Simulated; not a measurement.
# BeTe: how the settings move a relaxation, part 2 of 2

How sensitive is a relaxation of BeTe to its settings? A reference run comes first, then two runs with altered input.

Reference level DFT, r2SCAN, PAW with the program's default frozen-core files, scalar-relativistic; relaxation of cell and atoms. The steps go on from the part before.

## (4) Changed: mp_grid.grid [5, 5, 5], chi_scale 0.1, accuracy high

The COD entry's cell or inner coordinates are ideal or old and differ from later refinements, so a difference from it is no clean test against experiment.

input.yaml reads:

```yaml
crystal:
  lattice:
    - [0.0, 2.82840529688, 2.82840529688]
    - [2.82840529688, 0.0, 2.82840529688]
    - [2.82840529688, 2.82840529688, 0.0]
  atoms:
    - { symbol: Be, position: [0.0, 0.0, 0.0] }
    - { symbol: Te, position: [0.75, 0.75, 0.75] }
kpoints:
  mp_grid: { grid: [5, 5, 5] }
scf:
  occupations: { method: fixed }
  initial_density: { chi_scale: 0.1 }
hamiltonian:
  xc: r2scan
  pseudopotentials: { kind: paw }
relax:
  f_tol: 0.002
  max_steps: 80
  cell: { p_target: 5 }
output:
  forces: true
  stress: true
  write_density: true
  write_potential: true
  elf: true
  volumetric_format: npy
accuracy: high
```

The run is started by

```sh
$ dft run input.yaml --threads 1 --pin off --max-ram 2560MiB --backend cpu --events-out ev --progress --plain --runs-dir out
```

The program printed:

```text
Engine: dft
Pseudopotentials: kind: paw
Pseudopotential: Be, paw, valence charge 2, recommended cutoff 500 eV (meta_gga), Be.paw
Pseudopotential: Te, paw, valence charge 16, recommended cutoff 500 eV (meta_gga), Te.paw
Functional definition: r2SCAN
  parameter k0 = 0.174
  parameter k1 = 0.065
  parameter a1 = 4.9479
  exchange = r2scan_x(k0 = k0, k1 = k1, a1 = a1)
  correlation = r2scan_c
Crystal: 2 atoms, lattice volume = 45.254 Å³
Basis set: ecut = 500 eV, 1139 PW (Γ), exchange–correlation on 180×180×180 points (125 copies of the dense FFT grid, shifted against one another)
Bands: 13, of which v1, the nominal top of the filled ones, is band 9 counted from 1 (8 counted from 0)
Symmetry: 24 space group operations
Space group: F-43m (ITA 216), of the structure as read, at distance tolerance 3.6e-5 Å
k-points: 10 of 125 (time reversal used)
Non-local potential: Be, projectors of the file, l = 0: 2, l = 1: 2, l = 2: 1
Non-local potential: Te, projectors of the file, l = 0: 2, l = 1: 2, l = 2: 2, l = 3: 2
PAW form: soft (Blöchl's): semilocal exchange-correlation on the pseudo side does not see the compensation charge
PAW frozen core: Be, regenerated for the run's functional (the file was generated under x = pbe(κ = 0.804, μ = 0.2195149727645171), c = pbe(β = 0.06672455060314922))
PAW frozen core: Te, regenerated for the run's functional (the file was generated under x = pbe(κ = 0.804, μ = 0.2195149727645171), c = pbe(β = 0.06672455060314922))
PAW one-centre angular grid: Be, 302 points (default); XC on 255 of its mesh's 2635 points in the sphere
PAW one-centre angular grid: Te, 590 points (default); XC on 160 Gauss nodes
Initial density: superposition of atomic densities (chi_scale 0.1, normalization cell, long waves kept (reshape's long-wave potential 0.00 eV rms))
Initial wavefunctions: pseudopotential atomic-orbital guess
Functional: x = r2scan, c = r2scan; τ floored in thin density (d = 2e-4 eV/Å³)
iter 1 solved again at ethr=2.12e-3 eV; its pass at ethr=3.10e-3 eV (dr2=3.82e-1 eV) is discarded
SCF iter   1: F=—  HF=-7089.059290 eV  |F-HF|=—  |Δ(HF+E_count)|=         —  Δρ=2.79e-2  dr2=3.93e-1  dr2_τ=2.02e-2  ethr=2.12e-3  ⟨swp⟩=1.0  Hψ=901  notcnv=0  defer=6
preconditioner: auto → none  [insulator: Δε(μ)=2.379 eV  Ē_g=10.907 eV  n_scr=14 (ndim 8)  ℏωp=15.6 eV  f_vac=0.000  ε∞_Penn≈3.0]
SCF iter   2: F=—  HF=-7089.050613 eV  |F-HF|=—  |Δ(HF+E_count)|=   8.68e-3  Δρ=1.23e-2  dr2=6.06e-2  dr2_τ=4.28e-4  ethr=2.12e-3  ⟨swp⟩=2.1  Hψ=157  notcnv=0  defer=14
SCF iter   3: F=—  HF=-7089.069202 eV  |F-HF|=—  |Δ(HF+E_count)|=   1.86e-2  Δρ=2.68e-3  dr2=2.46e-3  dr2_τ=9.27e-5  ethr=3.36e-4  ⟨swp⟩=2.1  Hψ=195  notcnv=0  defer=17
SCF iter   4: F=—  HF=-7089.070411 eV  |F-HF|=—  |Δ(HF+E_count)|=   1.21e-3  Δρ=6.74e-4  dr2=1.47e-4  dr2_τ=2.81e-6  ethr=1.36e-5  ⟨swp⟩=4.0  Hψ=266  notcnv=0  defer=17
SCF iter   5: F=—  HF=-7089.070544 eV  |F-HF|=—  |Δ(HF+E_count)|=   1.33e-4  Δρ=1.29e-4  dr2=4.59e-6  dr2_τ=9.40e-8  ethr=8.17e-7  ⟨swp⟩=2.0  Hψ=193  notcnv=0  defer=17
SCF iter   6: F=—  HF=-7089.070550 eV  |F-HF|=—  |Δ(HF+E_count)|=   6.13e-6  Δρ=1.08e-5  dr2=2.26e-8  dr2_τ=6.93e-10  ethr=5.56e-10  ⟨swp⟩=8.1  Hψ=804  notcnv=0
SCF iter   7: F=-7089.070551 eV  HF=-7089.070551 eV  |F-HF|=4.94e-10  |Δ(HF+E_count)|=   8.22e-8  Δρ=1.09e-6  dr2=8.55e-10  dr2_τ=1.93e-11  ethr=1.26e-10  ⟨swp⟩=6.1  Hψ=711  notcnv=0
SCF 1 converged in 7 iterations: F = -7089.070551 eV  dr2 = 8.55e-10
relax step   1: F+E_penalty+E_count = -7089.07055053 eV  Δ(F+E_penalty+E_count) = +0.000e0 eV  max|allowed force component| = 1.203e-16 eV/Å  Δτ_max = 0.0000 Å  P = +0.139 GPa  Ω = 45.254 Å³  (7 SCF iters, dr2 threshold 1.00e-7 eV, accepted)
Crystal: 2 atoms, lattice volume = 40.094 Å³
Basis set: ecut = 500 eV, 965 PW (Γ), exchange–correlation on 180×180×180 points (125 copies of the dense FFT grid, shifted against one another)
Initial density: handed on by an earlier stage of this run
Initial wavefunctions: those handed on with the density
iter 1 solved again at ethr=2.78e-4 eV; its pass at ethr=3.10e-3 eV (dr2=5.00e-2 eV) is discarded
SCF iter   1: F=—  HF=-7088.897075 eV  |F-HF|=—  |Δ(HF+E_count)|=         —  Δρ=8.21e-3  dr2=5.05e-2  dr2_τ=2.80e-2  ethr=2.78e-4  ⟨swp⟩=1.0  Hψ=820  notcnv=0  defer=10
preconditioner: auto → none  [insulator: Δε(μ)=2.064 eV  Ē_g=11.601 eV  n_scr=14 (ndim 8)  ℏωp=16.6 eV  f_vac=0.000  ε∞_Penn≈3.0]
SCF iter   2: F=—  HF=-7088.932442 eV  |F-HF|=—  |Δ(HF+E_count)|=   3.54e-2  Δρ=2.37e-3  dr2=3.88e-3  dr2_τ=4.25e-5  ethr=2.78e-4  ⟨swp⟩=2.7  Hψ=201  notcnv=0  defer=16
SCF iter   3: F=—  HF=-7088.932702 eV  |F-HF|=—  |Δ(HF+E_count)|=   2.60e-4  Δρ=6.27e-4  dr2=1.83e-4  dr2_τ=5.77e-6  ethr=2.16e-5  ⟨swp⟩=2.9  Hψ=196  notcnv=0  defer=17
SCF iter   4: F=—  HF=-7088.932768 eV  |F-HF|=—  |Δ(HF+E_count)|=   6.61e-5  Δρ=1.57e-4  dr2=1.01e-5  dr2_τ=3.68e-7  ethr=1.01e-6  ⟨swp⟩=2.9  Hψ=240  notcnv=0  defer=17
SCF iter   5: F=—  HF=-7088.932772 eV  |F-HF|=—  |Δ(HF+E_count)|=   4.15e-6  Δρ=3.57e-5  dr2=2.77e-7  dr2_τ=9.10e-9  ethr=5.59e-8  ⟨swp⟩=2.0  Hψ=169  notcnv=0  defer=17
SCF iter   6: F=-7088.932773 eV  HF=-7088.932773 eV  |F-HF|=1.05e-9  |Δ(HF+E_count)|=   4.39e-7  Δρ=2.27e-6  dr2=1.20e-9  dr2_τ=6.36e-11  ethr=1.11e-9  ⟨swp⟩=8.9  Hψ=734  notcnv=0
SCF 2 converged in 6 iterations: F = -7088.932773 eV  dr2 = 1.20e-9
relax step   2: F+E_penalty+E_count = -7088.93277291 eV  Δ(F+E_penalty+E_count) = +1.378e-1 eV  max|allowed force component| = 7.517e-18 eV/Å  Δτ_max = 0.0000 Å  P = +9.311 GPa  Ω = 40.094 Å³  energy of the carried Pulay correction = +4.575e-4 eV  (6 SCF iters, dr2 threshold 2.00e-7 eV, accepted)
Crystal: 2 atoms, lattice volume = 42.364 Å³
Basis set: ecut = 500 eV, 1067 PW (Γ), exchange–correlation on 180×180×180 points (125 copies of the dense FFT grid, shifted against one another)
iter 1 solved again at ethr=6.38e-5 eV; its pass at ethr=3.10e-3 eV (dr2=1.15e-2 eV) is discarded
SCF iter   1: F=—  HF=-7089.015955 eV  |F-HF|=—  |Δ(HF+E_count)|=         —  Δρ=3.78e-3  dr2=1.18e-2  dr2_τ=6.40e-3  ethr=6.38e-5  ⟨swp⟩=1.1  Hψ=814  notcnv=0  defer=16
preconditioner: auto → none  [insulator: Δε(μ)=2.356 eV  Ē_g=11.292 eV  n_scr=14 (ndim 8)  ℏωp=16.1 eV  f_vac=0.014  ε∞_Penn≈3.0]
SCF iter   2: F=—  HF=-7089.029977 eV  |F-HF|=—  |Δ(HF+E_count)|=   1.40e-2  Δρ=1.21e-3  dr2=1.12e-3  dr2_τ=8.71e-6  ethr=6.38e-5  ⟨swp⟩=2.3  Hψ=191  notcnv=0  defer=17
SCF iter   3: F=—  HF=-7089.029924 eV  |F-HF|=—  |Δ(HF+E_count)|=   5.28e-5  Δρ=2.54e-4  dr2=2.98e-5  dr2_τ=1.11e-6  ethr=6.24e-6  ⟨swp⟩=2.5  Hψ=193  notcnv=0  defer=17
SCF iter   4: F=—  HF=-7089.029932 eV  |F-HF|=—  |Δ(HF+E_count)|=   7.52e-6  Δρ=7.27e-5  dr2=2.04e-6  dr2_τ=4.90e-8  ethr=1.65e-7  ⟨swp⟩=2.8  Hψ=175  notcnv=0  defer=13
SCF iter   5: F=-7089.029933 eV  HF=-7089.029933 eV  |F-HF|=3.23e-8  |Δ(HF+E_count)|=   1.19e-6  Δρ=9.12e-6  dr2=2.15e-8  dr2_τ=1.30e-9  ethr=1.11e-9  ⟨swp⟩=9.5  Hψ=784  notcnv=0
SCF 3 converged in 5 iterations: F = -7089.029933 eV  dr2 = 2.15e-8
relax step   3: F+E_penalty+E_count = -7089.02993299 eV  Δ(F+E_penalty+E_count) = -9.716e-2 eV  max|allowed force component| = 3.469e-17 eV/Å  Δτ_max = 0.0000 Å  P = +4.629 GPa  Ω = 42.364 Å³  energy of the carried Pulay correction = +2.496e-4 eV  (5 SCF iters, dr2 threshold 2.00e-7 eV, accepted)
Crystal: 2 atoms, lattice volume = 42.174 Å³
iter 1 solved again at ethr=4.16e-7 eV; its pass at ethr=3.10e-3 eV (dr2=7.48e-5 eV) is discarded
SCF iter   1: F=—  HF=-7089.024199 eV  |F-HF|=—  |Δ(HF+E_count)|=         —  Δρ=2.98e-4  dr2=7.23e-5  dr2_τ=4.05e-5  ethr=4.16e-7  ⟨swp⟩=2.0  Hψ=772  notcnv=0  defer=17
preconditioner: auto → none  [insulator: Δε(μ)=2.306 eV  Ē_g=11.323 eV  n_scr=14 (ndim 8)  ℏωp=16.2 eV  f_vac=0.007  ε∞_Penn≈3.0]
SCF iter   2: F=—  HF=-7089.024274 eV  |F-HF|=—  |Δ(HF+E_count)|=   7.55e-5  Δρ=9.05e-5  dr2=6.31e-6  dr2_τ=5.46e-8  ethr=4.02e-7  ⟨swp⟩=2.0  Hψ=178  notcnv=0  defer=17
SCF iter   3: F=—  HF=-7089.024274 eV  |F-HF|=—  |Δ(HF+E_count)|=   2.56e-7  Δρ=2.04e-5  dr2=2.10e-7  dr2_τ=7.04e-9  ethr=3.50e-8  ⟨swp⟩=2.4  Hψ=166  notcnv=0  defer=17
SCF iter   4: F=-7089.024274 eV  HF=-7089.024274 eV  |F-HF|=4.96e-9  |Δ(HF+E_count)|=   7.69e-8  Δρ=5.41e-6  dr2=1.21e-8  dr2_τ=3.17e-10  ethr=1.11e-9  ⟨swp⟩=8.6  Hψ=709  notcnv=0
SCF 4 converged in 4 iterations: F = -7089.024274 eV  dr2 = 1.21e-8
relax step   4: F+E_penalty+E_count = -7089.02427427 eV  Δ(F+E_penalty+E_count) = +5.659e-3 eV  max|allowed force component| = 2.197e-17 eV/Å  Δτ_max = 0.0000 Å  P = +4.976 GPa  Ω = 42.174 Å³  energy of the carried Pulay correction = +2.665e-4 eV  (4 SCF iters, dr2 threshold 2.00e-7 eV, accepted)
Initial wavefunctions: pseudopotential atomic-orbital guess (no wavefunctions were taken with the density)
iter 1 solved again at ethr=9.81e-7 eV; its pass at ethr=3.10e-3 eV (dr2=1.76e-4 eV) is discarded
SCF iter   1: F=—  HF=-7089.024043 eV  |F-HF|=—  |Δ(HF+E_count)|=         —  Δρ=3.20e-5  dr2=6.28e-8  dr2_τ=4.75e-7  ethr=9.81e-7  ⟨swp⟩=2.3  Hψ=1018  notcnv=0  defer=17
eigensolver tolerance schedule: the retry pair's looser diagonalisation over-reported the residual by 2809.91 of it (diagonalisation noise at 8.01 of the residual, at the tolerance the schedule requests for it); recorded, not acted on — ethr = c·dr2/N_el stays at c = 1.0e-1
preconditioner: auto → none  [insulator: Δε(μ)=2.310 eV  Ē_g=11.323 eV  n_scr=14 (ndim 8)  ℏωp=16.2 eV  f_vac=0.008  ε∞_Penn≈3.0]
SCF iter   2: F=—  HF=-7089.024044 eV  |F-HF|=—  |Δ(HF+E_count)|=   9.72e-7  Δρ=1.58e-5  dr2=1.48e-8  dr2_τ=4.26e-9  ethr=3.49e-10  ⟨swp⟩=2.9  Hψ=237  notcnv=0  defer=13
SCF iter   3: F=—  HF=-7089.024044 eV  |F-HF|=—  |Δ(HF+E_count)|=   8.36e-8  Δρ=2.33e-6  dr2=6.92e-10  dr2_τ=9.03e-11  ethr=8.22e-11  ⟨swp⟩=2.0  Hψ=170  notcnv=0  defer=13
SCF iter   4: F=-7089.024044 eV  HF=-7089.024044 eV  |F-HF|=7.46e-11  |Δ(HF+E_count)|=   1.91e-9  Δρ=3.37e-7  dr2=1.89e-11  dr2_τ=2.33e-12  ethr=1.00e-12  ⟨swp⟩=8.3  Hψ=867  notcnv=0
SCF 5 converged in 4 iterations: F = -7089.024044 eV  dr2 = 1.89e-11
relax step   5: F+E_penalty+E_count = -7089.02404359 eV  Δ(F+E_penalty+E_count) = +2.307e-4 eV  max|allowed force component| = 4.742e-17 eV/Å  Δτ_max = 0.0000 Å  P = +4.972 GPa  Ω = 42.174 Å³  stress off target by 2.79e-2 GPa  SCF on the basis re-selected at this cell (its energy is not comparable with the rows above)  (4 SCF iters)
basis re-selected at this cell: Δ(F+E_penalty+E_count) = +2.307e-4 eV, ΔP = -0.004 GPa vs the last step (what re-selecting the basis moved, of the pressure what is left beyond the Pulay correction that the steps carried, after the strain that the cell walked since its last selection, with what the two solves' SCF thresholds leave and, on support functions, any second-order correction that the steps lacked; it is no measure of the basis error at this ecutwfc). This SCF's stress stands 2.79e-2 GPa from its target on what of the cell is left free (relax.cell.stress_tol is 5.00e-2 GPa) and its largest allowed force component is 4.74e-17 eV/Å (relax.f_tol is 2.00e-3 eV/Å): within both
SCF converged after 4 iterations
Free energy (F): -7089.024044 eV
Harris-Foulkes:  -7089.024044 eV  (|F-HF|=7.46e-11)
Internal energy: -7089.024044 eV  (E = F + TS)
E sigma→0 (E₀):  -7089.024044 eV
Fermi energy:    8.057911 eV
--- Per-component energies (eV) ---
  E_band       = -268.820168
  E_kinetic    = 201.298019
  E_local      = -1321.094521  (includes V_loc(G=0)·N_el)
  E_nonlocal   = -305.270968
  E_hartree    = 838.549016
  E_xc         = -134.334673
  E_vxc        = -134.071349  (∫ρ·V_xc dr)
  E_paw        = -4748.280933  (= ΣΔE_a)
  E_vpaw       = -394.360132  (= ΣTr[D̂ρ^β])
  E_aug_tail   = -0.000031  (compensation charges beyond the density's cutoff)
  E_vtau       = 7.580752  (kinetic-family band-sum trace: ∫τ·v_τ [+ j·A + Jᵃ·Aᵃ] dr)
  E_ewald      = -1620.162781
  E_core_change = 0.272828  (= ΣΔE_core)
  E_smearing   = -0.000000  (= −TS)
  E_closure    = -0.000000  (closes the sum)
  Σ components = -7089.024044   (vs F -7089.024044, Δ=0.00e0)
--- Forces (eV/Å), atoms counted from 1 ---
  atom   1  Be    -0.00000000     0.00000000     0.00000000
  atom   2  Te     0.00000000     0.00000000     0.00000000
  max |Σ_I F_I| component: 1.06e-16 eV/Å
--- Stress (GPa, compression-positive) ---
        4.972147      -0.000000      -0.000000
        0.000000       4.972147       0.000000
       -0.000000       0.000000       4.972147
  P = ⅓ Tr σ = 4.9721 GPa (49.721 kbar)
--- Band table (eV; the first three rows and the last of 10) ---
  k-point 0: bands = ["-29.1022", "-29.1022", "-29.1022", "-29.0793", "-29.0793", "-5.1447", "8.0579", "8.0579", "8.0579", "12.0201", "12.0201", "12.0201", "13.0147"]
  k-point 1: bands = ["-29.1012", "-29.1006", "-29.1006", "-29.0791", "-29.0791", "-4.7201", "5.3038", "7.4944", "7.4944", "12.0716", "12.7990", "12.7990", "15.3876"]
  k-point 2: bands = ["-29.0995", "-29.0983", "-29.0983", "-29.0783", "-29.0783", "-3.7729", "2.3873", "6.8707", "6.8707", "11.8089", "13.0884", "13.0884", "16.5823"]
  k-point 9: bands = ["-29.1002", "-29.0969", "-29.0934", "-29.0804", "-29.0770", "-3.1162", "2.9352", "4.1252", "5.1443", "12.9581", "13.4936", "14.2043", "17.2110"]
--- Relaxed structure (4 steps of the walk, 4 accepted, 1 SCFs on fresh bases) ---
  F+E_penalty+E_count = -7089.02404359 eV   max|allowed force component| = 4.742e-17 eV/Å   (the final SCF, on the basis selected at the relaxed cell)
  cell:  # Å, volume = 42.1745 Å³
    - [1.0190744065791185e-33, 2.762738903916307, 2.762738903916307]
    - [2.762738903916307, 1.487848633605512e-32, 2.762738903916307]
    - [2.762738903916307, 2.762738903916307, 2.3846341113951357e-32]
  atoms:
    - { symbol: Be, position: [2.156260336506152e-34, 1.3504998949696415e-33, -9.873402593475531e-34] }
    - { symbol: Te, position: [0.7500000000000001, 0.7500000000000001, 0.7500000000000001] }
```

Run time: 26 s. Hardware: 1 thread of Arm Neoverse N1, shared host; peak memory 0.65 GiB.

Changing the k-point mesh, start and accuracy level moves the energy by +9.5 meV/atom, and the gap on the mesh goes from 2.19 to 2.31 eV and the final volume goes from 42.09 to 42.17 Å³. A gap read on a mesh depends on which points the mesh holds, and a coarse mesh shifts the density too. The variant is not converged in its settings.

## (5) All runs together

What follows sums up all 2 parts.

```tsv
run	ending	energy change	pressure (GPa)	gap (eV)	force (eV/Å)	cycles	time
reference	converged	0	5.0	2.19	0.00	26	30 s
1: occupations.method methfessel_paxton, occupations.width 0.15, preconditioner ldos	converged	0.0 meV/atom (σ→0)	5.0	2.19	0.00	26	28 s
2: mp_grid.grid [5, 5, 5], chi_scale 0.1, accuracy high	converged	+9.5 meV/atom	5.0	2.31	0.00	26	26 s
```

Times don't compare one to one where runs were asked for different outputs or read a saved state (see the inputs); cycles may leave out searches for a lower state.

What this shows: The gap of the reference lacks spin-orbit coupling, though the cell holds Te.

These are semilocal Kohn-Sham gaps, which aren't the measured quantity. Such gaps usually fall short of the measured ones; spin-orbit coupling, left out here, narrows gaps with Te, so the two errors partly cancel.
